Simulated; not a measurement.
**Ge2H (doublet): PBE, BLYP, r2SCAN, B97M-V, PBE0, B3LYP, wB97M-V over vertical spin and charge gaps, def2-QZVPP**

Aim: run Ge2H (doublet) with these functionals over vertical spin and charge gaps, and hold them against the top wave-function level at the same points.

The runs use an electronic-structure code, Gaussian basis; def2-QZVPP, all electrons in the functionals.

To be run: PBE, BLYP, r2SCAN, B97M-V, PBE0, B3LYP, wB97M-V, at charge 0, doublet; charge 0, quartet; charge 1, singlet; charge 1, triplet.

8 further runs of the same task are left out: 8 set aside as unsound or not needed.

## (1) The geometry

The geometry is a PBE0/def2-TZVP stationary point (not a proven minimum). No spin-orbit coupling is included. The filled d shell of Ge may be among the frozen orbitals whatever the setting's name suggests; the logs give the count.

3 atoms, charge 0, spin multiplicity 2.

Atoms are counted from 1 here; the program's logs count them from 0.

Bond lengths: Ge1–Ge2 2.365 Å, Ge1–H3 1.787 Å, Ge2–H3 1.787 Å. Angles: Ge2–Ge1–H3 48.6°, Ge1–Ge2–H3 48.6°, Ge1–H3–Ge2 82.9°.

Geometry (Å):

| atom | x (Å) | y (Å) | z (Å) |
| --- | --- | --- | --- |
| Ge1 | 0.00000 | -0.44664 | 1.18236 |
| Ge2 | 0.00000 | -0.44664 | -1.18236 |
| H3 | 0.00000 | 0.89328 | 0.00000 |

No dispersion term is added; B97M-V, wB97M-V hold VV10 nonlocal correlation. B3LYP takes the VWN-RPA correlation.

The geometry shown and the zero of energy belong to the point charge 0, doublet. The yardstick, RCCSD(T), and other wave-function levels (R restricted, U unrestricted, valence and pair active spaces) come from earlier runs.

## (2) PBE, charge 0, doublet

File in.yaml:

```yaml
crystal:
  periodic: [false, false, false]
  atoms:
    - {symbol: Ge, position_ang: [0.000000, -0.446640, 1.182358]}
    - {symbol: Ge, position_ang: [0.000000, -0.446640, -1.182358]}
    - {symbol: H, position_ang: [0.000000, 0.893279, 0.000000]}
basis:
  gaussian: {orbitals: "def2-QZVPP.json"}
magnetization: {spin_polarized: true, initial_magnetization: 1}
hamiltonian: {xc: {name: PBE}}
output: {orbitals: {seedname: orbitals}}
```

Run with:

```bash
> dft run in.yaml --threads 2 --pin off --events-out ev --progress --plain --max-ram 24576MiB --backend cuda --devices 0, --max-vram 18GiB
```

The log of the run, shortened:

```text
Functional definition: PBE
  name "PBE"
  cite "Perdew, Burke & Ernzerhof, Phys. Rev. Lett. 77, 3865 (1996) doi:10.1103/PhysRevLett.77.3865"
  parent pbe
[...]
1068 factors; their error is unknown
[...]
mean field -113036.75020773 eV, -4154.0239510728 hartree, gradient 7.2e-6 eV, S^2 0.752572; 4 other end points of the search recorded, 0 dependent functions left out
reference -113036.75023902 eV, -4154.0239522228 hartree; 33, 32 occupied and 175, 176 virtual orbitals, 1068 factors
Total energy: -113036.75023902 eV, -4154.0239522228 hartree
```

Wall time 17 s (1 × H100 (card shared with other runs) with 2 threads of AMD EPYC 7R13, shared host); peak host memory 0.82 GiB.

From the report: ⟨S²⟩ of the determinant 0.753 (pure doublet: 0.75).

## (3) PBE, charge 0, quartet

Edit in.yaml of step 2 so:

```diff
@@ -8,3 +8,3 @@
   gaussian: {orbitals: "def2-QZVPP.json"}
-magnetization: {spin_polarized: true, initial_magnetization: 1}
+magnetization: {spin_polarized: true, initial_magnetization: 3}
 hamiltonian: {xc: {name: PBE}}
```

Same command.

The log of the run, shortened:

```text
Functional definition: PBE
  name "PBE"
  cite "Perdew, Burke & Ernzerhof, Phys. Rev. Lett. 77, 3865 (1996) doi:10.1103/PhysRevLett.77.3865"
  parent pbe
[...]
1068 factors; their error is unknown
[...]
mean field -113035.11008849 eV, -4153.9636778025 hartree, gradient 9.0e-6 eV, S^2 3.755632; 7 other end points of the search recorded, 0 dependent functions left out
reference -113035.11012395 eV, -4153.9636791057 hartree; 34, 31 occupied and 174, 177 virtual orbitals, 1068 factors
Total energy: -113035.11012395 eV, -4153.9636791057 hartree
```

Run time: 18 s. Hardware: 1 × H100 (card shared with other runs) with 2 threads of AMD EPYC 7R13, shared host; peak host memory 0.83 GiB.

From the report: ⟨S²⟩ of the determinant 3.756 (pure quartet: 3.75).

From charge 0, doublet: +1.640 eV.

## (4) PBE, charge 1, singlet

Edit in.yaml of step 3 so:

```diff
@@ -8,3 +8,4 @@
   gaussian: {orbitals: "def2-QZVPP.json"}
-magnetization: {spin_polarized: true, initial_magnetization: 3}
+total_charge: 1
+magnetization: {spin_polarized: true, initial_magnetization: 0}
 hamiltonian: {xc: {name: PBE}}
```

Launched as before.

The log of the run, shortened:

```text
Functional definition: PBE
  name "PBE"
  cite "Perdew, Burke & Ernzerhof, Phys. Rev. Lett. 77, 3865 (1996) doi:10.1103/PhysRevLett.77.3865"
  parent pbe
[...]
1068 factors; their error is unknown
[...]
mean field -113028.93404931 eV, -4153.7367125491 hartree, gradient 4.9e-6 eV, S^2 0.996144; 12 other end points of the search recorded, 0 dependent functions left out
reference -113028.93408789 eV, -4153.7367139668 hartree; 32, 32 occupied and 176, 176 virtual orbitals, 1068 factors
Total energy: -113028.93408789 eV, -4153.7367139668 hartree
```

Wall time 25 s (1 × H100 (card shared with other runs) with 2 threads of AMD EPYC 7R13, shared host); peak host memory 0.86 GiB.

From the report: ⟨S²⟩ of the determinant 0.996 (pure singlet: 0.00). The determinant is far from a pure spin state, so its energy mixes those of several spin states (harmless only where they are near-degenerate, as at dissociation).

From charge 0, doublet: +7.816 eV.

## (5) PBE, charge 1, triplet

Edit in.yaml of step 4 so:

```diff
@@ -9,3 +9,3 @@
 total_charge: 1
-magnetization: {spin_polarized: true, initial_magnetization: 0}
+magnetization: {spin_polarized: true, initial_magnetization: 2}
 hamiltonian: {xc: {name: PBE}}
```

Same command.

The log of the run, shortened:

```text
Functional definition: PBE
  name "PBE"
  cite "Perdew, Burke & Ernzerhof, Phys. Rev. Lett. 77, 3865 (1996) doi:10.1103/PhysRevLett.77.3865"
  parent pbe
[...]
1068 factors; their error is unknown
[...]
mean field -113029.12954825 eV, -4153.7438970025 hartree, gradient 3.6e-6 eV, S^2 2.004042; 0 other end points of the search recorded, 0 dependent functions left out
reference -113029.12958946 eV, -4153.7438985168 hartree; 33, 31 occupied and 175, 177 virtual orbitals, 1068 factors
Total energy: -113029.12958946 eV, -4153.7438985168 hartree
```

It took 12 s on 1 × H100 (card shared with other runs) with 2 threads of AMD EPYC 7R13, shared host; peak host memory 0.81 GiB.

From the report: ⟨S²⟩ of the determinant 2.004 (pure triplet: 2.00).

From charge 0, doublet: +7.621 eV.

## (6) BLYP, charge 0, doublet

Edit in.yaml of step 5 so:

```diff
@@ -8,5 +8,3 @@
   gaussian: {orbitals: "def2-QZVPP.json"}
-total_charge: 1
-magnetization: {spin_polarized: true, initial_magnetization: 2}
-hamiltonian: {xc: {name: PBE}}
-output: {orbitals: {seedname: orbitals}}
+magnetization: {spin_polarized: true, initial_magnetization: 1}
+hamiltonian: {xc: {name: BLYP}}
```

Launched as before.

The log of the run, shortened:

```text
Functional definition: BLYP
  name "BLYP"
  cite "Becke, Phys. Rev. A 38, 3098 (1988) doi:10.1103/PhysRevA.38.3098"
  cite "Lee, Yang & Parr, Phys. Rev. B 37, 785 (1988) doi:10.1103/PhysRevB.37.785"
[...]
1068 factors; their error is unknown
[...]
mean field -113057.28445902 eV, -4154.7785708893 hartree, gradient 2.2e-6 eV, S^2 0.751578; 4 other end points of the search recorded, 0 dependent functions left out
reference -113057.28470417 eV, -4154.7785798984 hartree; 33, 32 occupied and 175, 176 virtual orbitals, 1068 factors
Total energy: -113057.28470417 eV, -4154.7785798984 hartree
```

Run time: 11 s. Hardware: 1 × H100 (card shared with other runs) with 2 threads of AMD EPYC 7R13, shared host; peak host memory 0.83 GiB.

From the report: ⟨S²⟩ of the determinant 0.752 (pure doublet: 0.75).

## (7) BLYP, charge 0, quartet

Edit in.yaml of step 6 so:

```diff
@@ -8,3 +8,3 @@
   gaussian: {orbitals: "def2-QZVPP.json"}
-magnetization: {spin_polarized: true, initial_magnetization: 1}
+magnetization: {spin_polarized: true, initial_magnetization: 3}
 hamiltonian: {xc: {name: BLYP}}
```

Launched as before.

The log of the run, shortened:

```text
Functional definition: BLYP
  name "BLYP"
  cite "Becke, Phys. Rev. A 38, 3098 (1988) doi:10.1103/PhysRevA.38.3098"
  cite "Lee, Yang & Parr, Phys. Rev. B 37, 785 (1988) doi:10.1103/PhysRevB.37.785"
[...]
1068 factors; their error is unknown
[...]
mean field -113055.50638294 eV, -4154.7132277986 hartree, gradient 2.9e-6 eV, S^2 3.753515; 7 other end points of the search recorded, 0 dependent functions left out
reference -113055.50663642 eV, -4154.7132371136 hartree; 34, 31 occupied and 174, 177 virtual orbitals, 1068 factors
Total energy: -113055.50663642 eV, -4154.7132371136 hartree
```

Wall time 18 s (1 × H100 (card shared with other runs) with 2 threads of AMD EPYC 7R13, shared host); peak host memory 0.83 GiB.

From the report: ⟨S²⟩ of the determinant 3.754 (pure quartet: 3.75).

From charge 0, doublet: +1.778 eV.

## (8) BLYP, charge 1, singlet

Edit in.yaml of step 7 so:

```diff
@@ -8,3 +8,4 @@
   gaussian: {orbitals: "def2-QZVPP.json"}
-magnetization: {spin_polarized: true, initial_magnetization: 3}
+total_charge: 1
+magnetization: {spin_polarized: true, initial_magnetization: 0}
 hamiltonian: {xc: {name: BLYP}}
```

Launched as before.

The log of the run, shortened:

```text
Functional definition: BLYP
  name "BLYP"
  cite "Becke, Phys. Rev. A 38, 3098 (1988) doi:10.1103/PhysRevA.38.3098"
  cite "Lee, Yang & Parr, Phys. Rev. B 37, 785 (1988) doi:10.1103/PhysRevB.37.785"
[...]
1068 factors; their error is unknown
[...]
mean field -113049.62082849 eV, -4154.4969376617 hartree, gradient 1.9e-6 eV, S^2 0.987556; 13 other end points of the search recorded, 0 dependent functions left out
reference -113049.62109727 eV, -4154.4969475393 hartree; 32, 32 occupied and 176, 176 virtual orbitals, 1068 factors
Total energy: -113049.62109727 eV, -4154.4969475393 hartree
```

Wall time 26 s (1 × H100 (card shared with other runs) with 2 threads of AMD EPYC 7R13, shared host); peak host memory 0.86 GiB.

From the report: ⟨S²⟩ of the determinant 0.988 (pure singlet: 0.00). The determinant is far from a pure spin state, so its energy mixes those of several spin states (harmless only where they are near-degenerate, as at dissociation).

From charge 0, doublet: +7.664 eV.

## (9) BLYP, charge 1, triplet

Edit in.yaml of step 8 so:

```diff
@@ -9,3 +9,3 @@
 total_charge: 1
-magnetization: {spin_polarized: true, initial_magnetization: 0}
+magnetization: {spin_polarized: true, initial_magnetization: 2}
 hamiltonian: {xc: {name: BLYP}}
```

The command is unchanged.

The log of the run, shortened:

```text
Functional definition: BLYP
  name "BLYP"
  cite "Becke, Phys. Rev. A 38, 3098 (1988) doi:10.1103/PhysRevA.38.3098"
  cite "Lee, Yang & Parr, Phys. Rev. B 37, 785 (1988) doi:10.1103/PhysRevB.37.785"
[...]
1068 factors; their error is unknown
[...]
mean field -113049.76049868 eV, -4154.5020704467 hartree, gradient 2.1e-5 eV, S^2 2.002599; 0 other end points of the search recorded, 0 dependent functions left out
reference -113049.76077016 eV, -4154.5020804232 hartree; 33, 31 occupied and 175, 177 virtual orbitals, 1068 factors
Total energy: -113049.76077016 eV, -4154.5020804232 hartree
```

Run time: 14 s. Hardware: 1 × H100 (card shared with other runs) with 2 threads of AMD EPYC 7R13, shared host; peak host memory 0.8 GiB.

From the report: ⟨S²⟩ of the determinant 2.003 (pure triplet: 2.00).

From charge 0, doublet: +7.524 eV.

## (10) r2SCAN, charge 0, doublet

Edit in.yaml of step 9 so:

```diff
@@ -8,4 +8,3 @@
   gaussian: {orbitals: "def2-QZVPP.json"}
-total_charge: 1
-magnetization: {spin_polarized: true, initial_magnetization: 2}
-hamiltonian: {xc: {name: BLYP}}
+magnetization: {spin_polarized: true, initial_magnetization: 1}
+hamiltonian: {xc: {name: r2SCAN}}
```

Same command.

The log of the run, shortened:

```text
Functional definition: r2SCAN
  name "r2SCAN"
  cite "Furness, Kaplan, Ning, Perdew & Sun, J. Phys. Chem. Lett. 11, 8208 (2020) doi:10.1021/acs.jpclett.0c02405"
  cite "Furness, Kaplan, Ning, Perdew & Sun, J. Phys. Chem. Lett. 11, 9248 (2020) doi:10.1021/acs.jpclett.0c03077"
  parent r2scan
[...]
1068 factors; their error is unknown
[...]
mean field -113052.98122190 eV, -4154.6204298419 hartree, gradient 8.1e-6 eV, S^2 0.755803; 6 other end points of the search recorded, 0 dependent functions left out
reference -113052.98123661 eV, -4154.6204303823 hartree; 33, 32 occupied and 175, 176 virtual orbitals, 1068 factors
Total energy: -113052.98123661 eV, -4154.6204303823 hartree
```

Wall time 19 s (1 × H100 (card shared with other runs) with 2 threads of AMD EPYC 7R13, shared host); peak host memory 0.85 GiB.

From the report: ⟨S²⟩ of the determinant 0.756 (pure doublet: 0.75).

## (11) r2SCAN, charge 0, quartet

Edit in.yaml of step 10 so:

```diff
@@ -8,3 +8,3 @@
   gaussian: {orbitals: "def2-QZVPP.json"}
-magnetization: {spin_polarized: true, initial_magnetization: 1}
+magnetization: {spin_polarized: true, initial_magnetization: 3}
 hamiltonian: {xc: {name: r2SCAN}}
```

The command is unchanged.

The log of the run, shortened:

```text
Functional definition: r2SCAN
  name "r2SCAN"
  cite "Furness, Kaplan, Ning, Perdew & Sun, J. Phys. Chem. Lett. 11, 8208 (2020) doi:10.1021/acs.jpclett.0c02405"
  cite "Furness, Kaplan, Ning, Perdew & Sun, J. Phys. Chem. Lett. 11, 9248 (2020) doi:10.1021/acs.jpclett.0c03077"
  parent r2scan
[...]
1068 factors; their error is unknown
[...]
mean field -113051.45836921 eV, -4154.5644660379 hartree, gradient 6.8e-6 eV, S^2 3.765497; 4 other end points of the search recorded, 0 dependent functions left out
reference -113051.45838438 eV, -4154.5644665953 hartree; 34, 31 occupied and 174, 177 virtual orbitals, 1068 factors
Total energy: -113051.45838438 eV, -4154.5644665953 hartree
```

Wall time 18 s (1 × H100 (card shared with other runs) with 2 threads of AMD EPYC 7R13, shared host); peak host memory 0.86 GiB.

From the report: ⟨S²⟩ of the determinant 3.765 (pure quartet: 3.75).

From charge 0, doublet: +1.523 eV.

## (12) r2SCAN, charge 1, singlet

Edit in.yaml of step 11 so:

```diff
@@ -8,3 +8,4 @@
   gaussian: {orbitals: "def2-QZVPP.json"}
-magnetization: {spin_polarized: true, initial_magnetization: 3}
+total_charge: 1
+magnetization: {spin_polarized: true, initial_magnetization: 0}
 hamiltonian: {xc: {name: r2SCAN}}
```

Launched as before.

The log of the run, shortened:

```text
Functional definition: r2SCAN
  name "r2SCAN"
  cite "Furness, Kaplan, Ning, Perdew & Sun, J. Phys. Chem. Lett. 11, 8208 (2020) doi:10.1021/acs.jpclett.0c02405"
  cite "Furness, Kaplan, Ning, Perdew & Sun, J. Phys. Chem. Lett. 11, 9248 (2020) doi:10.1021/acs.jpclett.0c03077"
  parent r2scan
[...]
1068 factors; their error is unknown
[...]
mean field -113045.17055188 eV, -4154.3333930130 hartree, gradient 2.4e-6 eV, S^2 1.021974; 11 other end points of the search recorded, 0 dependent functions left out
reference -113045.17056898 eV, -4154.3333936412 hartree; 32, 32 occupied and 176, 176 virtual orbitals, 1068 factors
Total energy: -113045.17056898 eV, -4154.3333936412 hartree
```

It took 18 s on 1 × H100 (card shared with other runs) with 2 threads of AMD EPYC 7R13, shared host; peak host memory 0.88 GiB.

From the report: ⟨S²⟩ of the determinant 1.022 (pure singlet: 0.00). The determinant is far from a pure spin state, so its energy mixes those of several spin states (harmless only where they are near-degenerate, as at dissociation).

From charge 0, doublet: +7.811 eV.

## (13) r2SCAN, charge 1, triplet

Edit in.yaml of step 12 so:

```diff
@@ -9,3 +9,3 @@
 total_charge: 1
-magnetization: {spin_polarized: true, initial_magnetization: 0}
+magnetization: {spin_polarized: true, initial_magnetization: 2}
 hamiltonian: {xc: {name: r2SCAN}}
```

The command is unchanged.

The log of the run, shortened:

```text
Functional definition: r2SCAN
  name "r2SCAN"
  cite "Furness, Kaplan, Ning, Perdew & Sun, J. Phys. Chem. Lett. 11, 8208 (2020) doi:10.1021/acs.jpclett.0c02405"
  cite "Furness, Kaplan, Ning, Perdew & Sun, J. Phys. Chem. Lett. 11, 9248 (2020) doi:10.1021/acs.jpclett.0c03077"
  parent r2scan
[...]
1068 factors; their error is unknown
[...]
mean field -113045.29847877 eV, -4154.3380942394 hartree, gradient 5.9e-5 eV, S^2 2.011528; 0 other end points of the search recorded, 0 dependent functions left out
reference -113045.29849611 eV, -4154.3380948767 hartree; 33, 31 occupied and 175, 177 virtual orbitals, 1068 factors
Total energy: -113045.29849611 eV, -4154.3380948767 hartree
```

It took 14 s on 1 × H100 (card shared with other runs) with 2 threads of AMD EPYC 7R13, shared host; peak host memory 0.83 GiB.

From the report: ⟨S²⟩ of the determinant 2.012 (pure triplet: 2.00).

From charge 0, doublet: +7.683 eV.

## (14) B97M-V, charge 0, doublet

Edit in.yaml of step 13 so:

```diff
@@ -8,4 +8,3 @@
   gaussian: {orbitals: "def2-QZVPP.json"}
-total_charge: 1
-magnetization: {spin_polarized: true, initial_magnetization: 2}
-hamiltonian: {xc: {name: r2SCAN}}
+magnetization: {spin_polarized: true, initial_magnetization: 1}
+hamiltonian: {xc: {name: B97M-V}}
```

The command is unchanged.

The log of the run, shortened:

```text
Functional definition: B97M-V
  name "B97M-V"
  cite "Mardirossian & Head-Gordon, J. Chem. Phys. 142, 074111 (2015) doi:10.1063/1.4907719"
  cite "Becke, J. Chem. Phys. 107, 8554 (1997) doi:10.1063/1.475007"
  cite "Vydrov & Van Voorhis, J. Chem. Phys. 133, 244103 (2010) doi:10.1063/1.3521275"
  # Of w^i u^j: cxij and so on, Table III.
[...]
  gx(w, u) = cx00 + cx01*u + cx02*u^2 + (cx10 + cx11*u)*w
[...]
      + integral(e_c_pw_mod_opposite_spin*gos(b97_w_opposite, b97_u_opposite)) + vv10(b, c)
1068 factors; their error is unknown
[...]
mean field -113032.08832583 eV, -4153.8526300731 hartree, gradient 1.6e-6 eV, S^2 0.753483; 5 other end points of the search recorded, 0 dependent functions left out
reference -113032.08837193 eV, -4153.8526317672 hartree; 33, 32 occupied and 175, 176 virtual orbitals, 1068 factors
Total energy: -113032.08837193 eV, -4153.8526317672 hartree
```

Wall time 20 s (1 × H100 (card shared with other runs) with 2 threads of AMD EPYC 7R13, shared host); peak host memory 0.92 GiB.

From the report: ⟨S²⟩ of the determinant 0.753 (pure doublet: 0.75).

## (15) B97M-V, charge 0, quartet

Edit in.yaml of step 14 so:

```diff
@@ -8,3 +8,3 @@
   gaussian: {orbitals: "def2-QZVPP.json"}
-magnetization: {spin_polarized: true, initial_magnetization: 1}
+magnetization: {spin_polarized: true, initial_magnetization: 3}
 hamiltonian: {xc: {name: B97M-V}}
```

Same command.

The log of the run, shortened:

```text
Functional definition: B97M-V
  name "B97M-V"
  cite "Mardirossian & Head-Gordon, J. Chem. Phys. 142, 074111 (2015) doi:10.1063/1.4907719"
  cite "Becke, J. Chem. Phys. 107, 8554 (1997) doi:10.1063/1.475007"
  cite "Vydrov & Van Voorhis, J. Chem. Phys. 133, 244103 (2010) doi:10.1063/1.3521275"
  # Of w^i u^j: cxij and so on, Table III.
[...]
  gx(w, u) = cx00 + cx01*u + cx02*u^2 + (cx10 + cx11*u)*w
[...]
      + integral(e_c_pw_mod_opposite_spin*gos(b97_w_opposite, b97_u_opposite)) + vv10(b, c)
1068 factors; their error is unknown
[...]
mean field -113030.46171539 eV, -4153.7928532419 hartree, gradient 2.9e-6 eV, S^2 3.757639; 4 other end points of the search recorded, 0 dependent functions left out
reference -113030.46176564 eV, -4153.7928550884 hartree; 34, 31 occupied and 174, 177 virtual orbitals, 1068 factors
Total energy: -113030.46176564 eV, -4153.7928550884 hartree
```

Wall time 19 s (1 × H100 (card shared with other runs) with 2 threads of AMD EPYC 7R13, shared host); peak host memory 0.93 GiB.

From the report: ⟨S²⟩ of the determinant 3.758 (pure quartet: 3.75).

From charge 0, doublet: +1.627 eV.

## (16) B97M-V, charge 1, singlet

Edit in.yaml of step 15 so:

```diff
@@ -8,3 +8,4 @@
   gaussian: {orbitals: "def2-QZVPP.json"}
-magnetization: {spin_polarized: true, initial_magnetization: 3}
+total_charge: 1
+magnetization: {spin_polarized: true, initial_magnetization: 0}
 hamiltonian: {xc: {name: B97M-V}}
```

Launched as before.

The log of the run, shortened:

```text
Functional definition: B97M-V
  name "B97M-V"
  cite "Mardirossian & Head-Gordon, J. Chem. Phys. 142, 074111 (2015) doi:10.1063/1.4907719"
  cite "Becke, J. Chem. Phys. 107, 8554 (1997) doi:10.1063/1.475007"
  cite "Vydrov & Van Voorhis, J. Chem. Phys. 133, 244103 (2010) doi:10.1063/1.3521275"
  # Of w^i u^j: cxij and so on, Table III.
[...]
  gx(w, u) = cx00 + cx01*u + cx02*u^2 + (cx10 + cx11*u)*w
[...]
      + integral(e_c_pw_mod_opposite_spin*gos(b97_w_opposite, b97_u_opposite)) + vv10(b, c)
1068 factors; their error is unknown
[...]
mean field -113024.30934968 eV, -4153.5667579724 hartree, gradient 2.5e-6 eV, S^2 0.979162; 12 other end points of the search recorded, 0 dependent functions left out
reference -113024.30940484 eV, -4153.5667599992 hartree; 32, 32 occupied and 176, 176 virtual orbitals, 1068 factors
Total energy: -113024.30940484 eV, -4153.5667599992 hartree
```

Run time: 21 s. Hardware: 1 × H100 (card shared with other runs) with 2 threads of AMD EPYC 7R13, shared host; peak host memory 0.94 GiB.

From the report: ⟨S²⟩ of the determinant 0.979 (pure singlet: 0.00). The determinant is far from a pure spin state, so its energy mixes those of several spin states (harmless only where they are near-degenerate, as at dissociation).

From charge 0, doublet: +7.779 eV.

## (17) B97M-V, charge 1, triplet

Edit in.yaml of step 16 so:

```diff
@@ -9,3 +9,3 @@
 total_charge: 1
-magnetization: {spin_polarized: true, initial_magnetization: 0}
+magnetization: {spin_polarized: true, initial_magnetization: 2}
 hamiltonian: {xc: {name: B97M-V}}
```

Same command.

The log of the run, shortened:

```text
Functional definition: B97M-V
  name "B97M-V"
  cite "Mardirossian & Head-Gordon, J. Chem. Phys. 142, 074111 (2015) doi:10.1063/1.4907719"
  cite "Becke, J. Chem. Phys. 107, 8554 (1997) doi:10.1063/1.475007"
  cite "Vydrov & Van Voorhis, J. Chem. Phys. 133, 244103 (2010) doi:10.1063/1.3521275"
  # Of w^i u^j: cxij and so on, Table III.
[...]
  gx(w, u) = cx00 + cx01*u + cx02*u^2 + (cx10 + cx11*u)*w
[...]
      + integral(e_c_pw_mod_opposite_spin*gos(b97_w_opposite, b97_u_opposite)) + vv10(b, c)
1068 factors; their error is unknown
[...]
mean field -113024.47506190 eV, -4153.5728477840 hartree, gradient 3.2e-5 eV, S^2 2.005504; 0 other end points of the search recorded, 0 dependent functions left out
reference -113024.47512006 eV, -4153.5728499212 hartree; 33, 31 occupied and 175, 177 virtual orbitals, 1068 factors
Total energy: -113024.47512006 eV, -4153.5728499212 hartree
```

Wall time 17 s (1 × H100 (card shared with other runs) with 2 threads of AMD EPYC 7R13, shared host); peak host memory 0.89 GiB.

From the report: ⟨S²⟩ of the determinant 2.006 (pure triplet: 2.00).

From charge 0, doublet: +7.613 eV.

(Part 1 of 2 ends here.)
